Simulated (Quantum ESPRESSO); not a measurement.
# CeC (Fm-3m) in Quantum ESPRESSO: single point with PBE

Aim: the single point of CeC with PBE.

Program: Quantum ESPRESSO 7.5. These are calculated values, not measurements. Logs are shortened: lines on timing, memory, paths and dates and some standing lists are left out, and cuts for length are marked.

**1. The crystal as given**

It takes space group Fm-3m (No. 225, cubic). Conventional cell: a = 5.192 Å, b = 5.192 Å, c = 5.192 Å, α = 90.00°, β = 90.00°, γ = 90.00°. Ce (site symmetry m-3m) is surrounded by 6 C at 2.60 Å. Around C (site symmetry m-3m) lie 6 Ce at 2.60 Å.

The cell comes from a database or a generator and needn't be the stable form of this composition.

**2. Single point, PBE, collinear spin, ferromagnetic start**

The input, run.py:

```python
import numpy as np
from ase.calculators.espresso import Espresso, EspressoProfile
from ase.io import read

atoms = read('CeC.cif')
atoms.set_initial_magnetic_moments([1.0, 0.0])

input_data = {
    'control': {'calculation': 'scf', 'prefix': 'pwscf', 'outdir': './tmp', 'tprnfor': True, 'tstress': True, 'disk_io': 'nowf'},
    'system': {'ecutwfc': 55.0, 'ecutrho': 440.0, 'nbnd': 17, 'occupations': 'smearing', 'smearing': 'fd', 'degauss': 0.00367493, 'nspin': 2},
    'electrons': {'conv_thr': 4e-10, 'electron_maxstep': 120, 'mixing_beta': 0.3},
}
pseudopotentials = {'Ce': 'Ce.paw.z_12.atompaw.wentzcovitch.v1.2.upf', 'C': 'C.pbe-n-kjpaw_psl.1.0.0.UPF'}
profile = EspressoProfile(command='pw.x', pseudo_dir='pseudo')
dft = Espresso(profile=profile, input_data=input_data, pseudopotentials=pseudopotentials, kpts=(9, 9, 9), koffset=(0, 0, 0))
atoms.calc = dft

print(f'energy {atoms.get_potential_energy():.8f} eV')
print('forces (eV/A)')
print(np.round(atoms.get_forces(), 6))
print('stress (eV/A^3, Voigt)')
print(np.round(atoms.get_stress(), 8))
print(f'Fermi level {dft.get_fermi_level():.4f} eV')
```

The input, CeC.cif:

```cif
data_CeC
_cell_length_a 3.67139599
_cell_length_b 3.67139599
_cell_length_c 3.67139599
_cell_angle_alpha 60.00000000
_cell_angle_beta 60.00000000
_cell_angle_gamma 60.00000000
_space_group_name_H-M_alt 'P1'
_space_group_name_Hall 'P 1'
_space_group_IT_number 1
loop_
_space_group_symop_operation_xyz
'x,y,z'
loop_
_atom_site_label
_atom_site_type_symbol
_atom_site_symmetry_multiplicity
_atom_site_Wyckoff_symbol
_atom_site_fract_x
_atom_site_fract_y
_atom_site_fract_z
_atom_site_occupancy
Ce1 Ce 1 a 0.0000000000 0.0000000000 0.0000000000 1
C1 C 1 a 0.5000000000 0.5000000000 0.5000000000 1
```

Potentials or basis: SSSP 1.3 efficiency PBE.

Started as:

```
OMP_NUM_THREADS=1 python run.py
```

Standard output:

```text
energy -6809.52180023 eV
forces (eV/A)
[[ 0.  0.  0.]
 [ 0.  0. -0.]]
stress (eV/A^3, Voigt)
[-0.00104945 -0.00104945 -0.00104945  0.          0.          0.        ]
Fermi level 12.9953 eV
```

espresso.pwi:

```text
&CONTROL
   calculation      = 'scf'
   tstress          = .true.
   tprnfor          = .true.
   outdir           = './tmp'
   prefix           = 'pwscf'
   disk_io          = 'nowf'
   pseudo_dir       = 'pseudo'
/
&SYSTEM
   nbnd             = 17
   ecutwfc          = 55.0
   ecutrho          = 440.0
   occupations      = 'smearing'
   degauss          = 0.00367493
   smearing         = 'fd'
   nspin            = 2
   starting_magnetization(1) = 1.0
   starting_magnetization(2) = 0.0
   ntyp             = 2
   nat              = 2
   ibrav            = 0
/
&ELECTRONS
   electron_maxstep = 120
   conv_thr         = 4e-10
   mixing_beta      = 0.3
/
&IONS
/
&CELL
/
&FCP
/
&RISM
/
ATOMIC_SPECIES
Ce  140.116 Ce.paw.z_12.atompaw.wentzcovitch.v1.2.upf
C  12.011 C.pbe-n-kjpaw_psl.1.0.0.UPF

K_POINTS automatic
9 9 9  0 0 0

CELL_PARAMETERS angstrom
3.67139599000000 0.00000000000000 0.00000000000000
1.83569799500000 3.17952219469232 0.00000000000000
1.83569799500000 1.05984073156411 2.99768227306676

ATOMIC_POSITIONS angstrom
Ce  0.0000000000 0.0000000000 0.0000000000  
C  3.6713959900 2.1196814631 1.4988411365
```

espresso.pwo:

```text
This program is part of the open-source Quantum ESPRESSO suite
     for quantum simulation of materials; please cite
         "P. Giannozzi et al., J. Phys.:Condens. Matter 21 395502 (2009);
         "P. Giannozzi et al., J. Phys.:Condens. Matter 29 465901 (2017);
         "P. Giannozzi et al., J. Chem. Phys. 152 154105 (2020);
     in publications or presentations arising from this work. More details at

Warning: card &CELL ignored
Warning: card &FCP ignored
Warning: card &RISM ignored

     file Ce.paw.z_12.atompaw.wentzcovitch.v1.2.upf: wavefunction(s)  6S 0P 5D 0D 4F 0F renormalized
     file C.pbe-n-kjpaw_psl.1.0.0.UPF: wavefunction(s)  2S 2P renormalized
     Message from routine setup:
     using ibrav=0 with symmetry is DISCOURAGED, use correct ibrav instead

     G-vector sticks info
     --------------------
     sticks:   dense  smooth     PW     G-vecs:    dense   smooth      PW
     Sum        1459     745    223                36685    13107    2229

     Using Slab Decomposition

     bravais-lattice index     =            0
     lattice parameter (alat)  =       6.9379  a.u.
     unit-cell volume          =     236.1431 (a.u.)^3
     number of atoms/cell      =            2
     number of atomic types    =            2
     number of electrons       =        16.00
     number of Kohn-Sham states=           17
     kinetic-energy cutoff     =      55.0000  Ry
     charge density cutoff     =     440.0000  Ry
     scf convergence threshold =      4.0E-10
     mixing beta               =       0.3000
     number of iterations used =            8  plain     mixing
     Exchange-correlation= SLA  PW   PBX  PBC
                           (   1   4   3   4   0   0   0)

     celldm(1)=   6.937933  celldm(2)=   0.000000  celldm(3)=   0.000000
     celldm(4)=   0.000000  celldm(5)=   0.000000  celldm(6)=   0.000000

     crystal axes: (cart. coord. in units of alat)
               a(1) = (   1.000000   0.000000   0.000000 )
               a(2) = (   0.500000   0.866025   0.000000 )
               a(3) = (   0.500000   0.288675   0.816497 )

     reciprocal axes: (cart. coord. in units 2 pi/alat)
               b(1) = (  1.000000 -0.577350 -0.408248 )
               b(2) = (  0.000000  1.154701 -0.408248 )
               b(3) = (  0.000000  0.000000  1.224745 )

     PseudoPot. # 1 for Ce read from file:
     Ce.paw.z_12.atompaw.wentzcovitch.v1.2.upf
     Pseudo is Projector augmented-wave + core cor, Zval = 12.0
     Generated using ATOMPAW code
     Shape of augmentation charge: BESSEL
     Using radial grid of 1102 points,  8 beta functions with:
                l(1) =   0
                l(2) =   0
                l(3) =   1
                l(4) =   1
                l(5) =   2
                l(6) =   2
                l(7) =   3
                l(8) =   3
     Q(r) pseudized with 0 coefficients

     PseudoPot. # 2 for C  read from file:
     C.pbe-n-kjpaw_psl.1.0.0.UPF
     Pseudo is Projector augmented-wave + core cor, Zval =  4.0
     Generated using "atomic" code by A. Dal Corso  v.5.1
     Shape of augmentation charge: PSQ
     Using radial grid of 1073 points,  4 beta functions with:
                l(1) =   0
                l(2) =   0
                l(3) =   1
                l(4) =   1
     Q(r) pseudized with 0 coefficients

     atomic species   valence    mass     pseudopotential
     Ce               12.00   140.11600     Ce( 1.00)
     C                 4.00    12.01100     C ( 1.00)

     Starting magnetic structure
     atomic species   magnetization
     Ce              0.083
     C               0.000

     12 Sym. Ops., with inversion, found

   Cartesian axes

     site n.     atom                  positions (alat units)
         1        Ce     tau(   1) = (   0.0000000   0.0000000   0.0000000  )
         2        C      tau(   2) = (   1.0000000   0.5773503   0.4082483  )

     number of k points=    85  Fermi-Dirac smearing, width (Ry)=  0.0037
                       cart. coord. in units 2pi/alat
        k(    1) = (   0.0000000   0.0000000   0.0000000), wk =   0.0013717
        k(    2) = (   0.0000000   0.0000000   0.1360828), wk =   0.0027435
        k(    3) = (   0.0000000   0.0000000   0.2721655), wk =   0.0027435
        k(    4) = (   0.0000000   0.0000000   0.4082483), wk =   0.0027435
        k(    5) = (   0.0000000   0.0000000   0.5443311), wk =   0.0027435
        k(    6) = (   0.0000000   0.1283001  -0.0453609), wk =   0.0082305
[... 77 lines left out ...]
        k(   84) = (   0.3333333  -0.5773503   0.0000000), wk =   0.0082305
        k(   85) = (   0.3333333  -0.5773503   0.1360828), wk =   0.0164609

     Dense  grid:    36685 G-vectors     FFT dimensions: (  48,  48,  48)

     Smooth grid:    13107 G-vectors     FFT dimensions: (  36,  36,  36)

     Generating pointlists ...
     new r_m :   0.2917 (alat units)  2.0237 (a.u.) for type    1
     new r_m :   0.2917 (alat units)  2.0237 (a.u.) for type    2

     Initial potential from superposition of free atoms

     starting charge      15.9930, renormalised to      16.0000
     Starting wfcs are   36 randomized atomic wfcs

     Self-consistent Calculation

     iteration #  1     ecut=    55.00 Ry     beta= 0.30
     Davidson diagonalization with overlap
     ethr =  1.00E-02,  avg # of iterations =  2.3

     total energy              =    -492.27220529 Ry
     estimated scf accuracy    <       0.97732567 Ry

     total magnetization       =     0.11 Bohr mag/cell
     absolute magnetization    =     0.86 Bohr mag/cell
[... 25 lines left out ...]
     total energy              =    -499.58446407 Ry
     estimated scf accuracy    <       0.01181771 Ry

     total magnetization       =     0.71 Bohr mag/cell
     absolute magnetization    =     1.00 Bohr mag/cell

     iteration #  5     ecut=    55.00 Ry     beta= 0.30
     Davidson diagonalization with overlap
     c_bands:  1 eigenvalues not converged
     ethr =  7.39E-05,  avg # of iterations =  6.9

     total energy              =    -499.86658279 Ry
     estimated scf accuracy    <       0.00332569 Ry

     total magnetization       =     0.50 Bohr mag/cell
     absolute magnetization    =     0.86 Bohr mag/cell

     iteration #  6     ecut=    55.00 Ry     beta= 0.30
     Davidson diagonalization with overlap
     c_bands:  1 eigenvalues not converged
     ethr =  2.08E-05,  avg # of iterations =  4.3

     total energy              =    -500.39591765 Ry
     estimated scf accuracy    <       0.00452605 Ry

     total magnetization       =     0.40 Bohr mag/cell
     absolute magnetization    =     0.79 Bohr mag/cell

     iteration #  7     ecut=    55.00 Ry     beta= 0.30
     Davidson diagonalization with overlap
     ethr =  2.08E-05,  avg # of iterations =  4.2
[... 289 lines left out ...]
     total energy              =    -500.49066369 Ry
     estimated scf accuracy    <       0.00000059 Ry

     total magnetization       =     0.00 Bohr mag/cell
     absolute magnetization    =     0.01 Bohr mag/cell

     iteration # 35     ecut=    55.00 Ry     beta= 0.30
     Davidson diagonalization with overlap
     c_bands:  1 eigenvalues not converged
     ethr =  3.68E-09,  avg # of iterations =  3.7

     total energy              =    -500.49066471 Ry
     estimated scf accuracy    <       0.00000001 Ry

     total magnetization       =     0.00 Bohr mag/cell
     absolute magnetization    =     0.00 Bohr mag/cell

     iteration # 36     ecut=    55.00 Ry     beta= 0.30
     Davidson diagonalization with overlap
     ethr =  9.27E-11,  avg # of iterations =  5.3
[... 44 lines left out ...]
     total magnetization       =     0.00 Bohr mag/cell
     absolute magnetization    =     0.00 Bohr mag/cell

     iteration # 41     ecut=    55.00 Ry     beta= 0.30
     Davidson diagonalization with overlap
     ethr =  2.72E-12,  avg # of iterations =  1.8

     Magnetic moment per site  (integrated on atomic sphere of radius R)
     atom   1 (R=0.292)  charge=  8.0667  magn=  0.0000
     atom   2 (R=0.292)  charge=  4.1687  magn= -0.0000

     End of self-consistent calculation

     Number of k-points >= 100: set verbosity='high' to print the bands.

     the Fermi energy is    12.9953 ev

!    total energy              =    -500.49066478 Ry
     total all-electron energy =      -558.254763 Ry
     estimated scf accuracy    <          7.0E-11 Ry
     smearing contrib. (-TS)   =      -0.00103154 Ry
     internal energy E=F+TS    =    -500.48963324 Ry

     The total energy is F=E-TS. E is the sum of the following terms:
     one-electron contribution =       5.08750853 Ry
     hartree contribution      =       9.06702784 Ry
     xc contribution           =     -18.26382028 Ry
     ewald contribution        =     -85.42767111 Ry
     one-center paw contrib.   =    -410.95267823 Ry

     total magnetization       =     0.00 Bohr mag/cell
     absolute magnetization    =     0.00 Bohr mag/cell

     convergence has been achieved in  41 iterations

     Forces acting on atoms (cartesian axes, Ry/au):

     atom    1 type  1   force =     0.00000000    0.00000000    0.00000000
     atom    2 type  2   force =     0.00000000    0.00000000   -0.00000000

     Total force =     0.000000     Total SCF correction =     0.000000

     Computing stress (Cartesian axis) and pressure

          total   stress  (Ry/bohr**3)                   (kbar)     P=        1.68
   0.00001143  -0.00000000  -0.00000000            1.68       -0.00       -0.00
   0.00000000   0.00001143  -0.00000000            0.00        1.68       -0.00
   0.00000000  -0.00000000   0.00001143            0.00       -0.00        1.68

=------------------------------------------------------------------------------=
   JOB DONE.
=------------------------------------------------------------------------------=
```

Run time: 4.7 min. Hardware: 1 thread of Intel Xeon Platinum 8488C (Sapphire Rapids), shared host; peak memory 0.47 GiB.

Results:

| Property | Result |
| --- | --- |
| Free energy | -6809.5224 eV |
| Pressure | 0.2 GPa |
| Band gap on the k mesh | none (metal or under the smearing width) |
| Net moment | 0.00 μB per cell |
| Absolute moment | 0.00 μB per cell |
| Valence electrons inside the program's atomic spheres | Ce 8.07; C 4.17 |

Caveat: the magnetic or orbital state may not be the lowest; spin-orbit coupling is left out, which moves the levels of the heavy elements; without U or exact exchange the f levels are misplaced, which can close gaps and shift moments and volumes.

**3. The reference run**

An earlier run on the cell as given: functional PBE; potentials or basis SSSP 1.3 efficiency PBE; cutoff 748 eV; density cutoff 5987 eV; k mesh 9 × 9 × 9; occupations fermi-dirac, width 0.05 eV; collinear spin, ferromagnetic start; starting moments [1.0, 0.0] μB.

* Pressure: 0.2 GPa
* Band gap on the k mesh: none (metal or under the smearing width)
* Net moment: 0.00 μB per cell
* Absolute moment: 0.00 μB per cell
* Valence electrons inside the program's atomic spheres: Ce 8.07; C 4.17
